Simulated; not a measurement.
# GaN (P6_3mc): charge-density difference against the sublattices, by script

The task is a charge-density difference against the sublattices, for GaN (P6_3mc).

The COD entry's cell or inner coordinates are ideal or old and differ from later refinements, so a difference from it is no clean test against experiment.

Program: an electronic-structure code, driven from Python. Level of theory: DFT PBE, plane waves, PAW. These are calculated values, not measurements.

## 1. The system

Symmetry: P6_3mc, No. 186, hexagonal system. The conventional cell has a = 3.180 Å, b = 3.180 Å, c = 5.166 Å, α = 90.00°, β = 90.00°, γ = 120.00°. Ga (site symmetry 3m) is surrounded by 4 N at 1.94 to 1.95 Å. Around N (site symmetry 3m) lie 4 Ga at 1.94 to 1.95 Å.

No structure file is read: the coordinates are typed or built in the script.

## 2. The code

drho_gan.py

```python
"""Density difference of GaN against its sublattices."""

import dft
import numpy as np

VECTORS = np.array([
    [3.18, 0.0, 0.0],
    [-1.59, 2.753961, 0.0],
    [0.0, 0.0, 5.166],
])
SITES = [
    ("Ga", (1 / 3, 2 / 3, 0.0)),
    ("Ga", (2 / 3, 1 / 3, 0.5)),
    ("N", (1 / 3, 2 / 3, 0.375)),
    ("N", (2 / 3, 1 / 3, 0.875)),
]


def crystal_on(cell):
    crystal = dft.Crystal(lattice=dft.Lattice.of(cell))
    for symbol, position in SITES:
        crystal = crystal.atom(symbol, position)
    return crystal

# same cell, cutoff and mesh for the crystal and its parts
def solve(crystal):
    return (
        crystal.calculation()
        .functional(dft.Functional.PBE)
        .occupations(dft.OccupationsMethod.METHFESSEL_PAXTON, width=0.05)  # smearing steadies the SCF of a metal
        .basis(460, grid_basis="typed")
        .kpoints(12, 12, 4)  # the mesh must be finer for metals
        .density()  # keep the density on its grid
        .run(threads=1)
    )


whole = solve(crystal_on(VECTORS))
difference = whole.density().channels[0].density_e_per_ang3.copy()
binding = whole.report["free_energy_ev"]
for element in ["Ga", "N"]:
    part = dft.Crystal(lattice=dft.Lattice.of(VECTORS))
    for symbol, position in SITES:
        if symbol == element:
            part = part.atom(symbol, position)
    alone = solve(part)
    difference -= alone.density().channels[0].density_e_per_ang3
    binding -= alone.report["free_energy_ev"]
    print(f"{element} sublattice: {alone.report['n_electrons']:g} electrons, {alone.report['n_iterations']} iterations")

voxel = abs(np.linalg.det(VECTORS)) / difference.size
print(f"energy of the crystal less its unpolarised sublattices: {binding / len(SITES):.4f} eV/atom")
print(f"net charge of the difference {difference.sum() * voxel:.5f} e, charge rearranged {0.5 * np.abs(difference).sum() * voxel:.3f} e")
print(f"extremes {difference.min():.4f} and {difference.max():.4f} e/A^3")
for (symbol, position) in SITES:
    index = tuple(int(round(p * n)) % n for p, n in zip(position, difference.shape))
    print(f"  change of the pseudo-density at the grid point nearest {symbol}: {difference[index]:+.4f} e/A^3")
```

## 3. The run

Run with:

```
$ python drho_gan.py
```

The program printed:

```text
Ga sublattice: 26 electrons, 7 iterations
N sublattice: 10 electrons, 5 iterations
energy of the crystal less its unpolarised sublattices: -3.8534 eV/atom
net charge of the difference -0.00000 e, charge rearranged 1.303 e
extremes -0.0933 and 0.6258 e/A^3
  change of the pseudo-density at the grid point nearest Ga: +0.6258 e/A^3
  change of the pseudo-density at the grid point nearest Ga: +0.6258 e/A^3
  change of the pseudo-density at the grid point nearest N: -0.0933 e/A^3
  change of the pseudo-density at the grid point nearest N: -0.0933 e/A^3
```

Wall time 7.2 s (1 thread of Arm Neoverse V2, shared host); peak memory 0.4 GiB.

## 4. What the script built

Run 3 starts from these 2 atoms:

```xyz
2
Lattice="3.180 0.000 0.000 -1.590 2.754 0.000 0.000 0.000 5.166" Properties=species:S:1:pos:R:3 pbc="T T T"
N     0.000    1.836    1.937
N     1.590    0.918    4.520
```

## 5. What each run gave

One row for each of the 3 runs:

```csv
run,system,space group,energy (eV/atom),volume (Å³/atom),SCF cycles,CPU time (s)
1,GaN (4 atoms),P6_3mc,-2083.9519,11.31,6,4.1
2,Ga (2 atoms),P6_3/mmc,-3782.8982,22.62,7,1.8
3,N (2 atoms),P6_3/mmc,-377.2988,22.62,5,0.8
```

Energies are free energies F = E - TS of the smeared occupations. Totals carry meaning only in balanced differences at one level of theory.

## 6. Summary of results

```
                    quantity            value
crystal less its sublattices  -3.8534 eV/atom
               runs compared                3
```

What this shows: All 3 runs converged (5 to 7 cycles). Notes:
- Of the deposited cell: the entry's cell lengths or inner coordinates differ somewhat from later room-temperature determinations.
- Grid values close to the nuclei reflect the PAW or pseudopotential construction, not the all-electron fields.
- Charge moved counts every rearrangement, bonding and polarisation too, and is no transfer between atoms; the bare sublattices are artificial references.
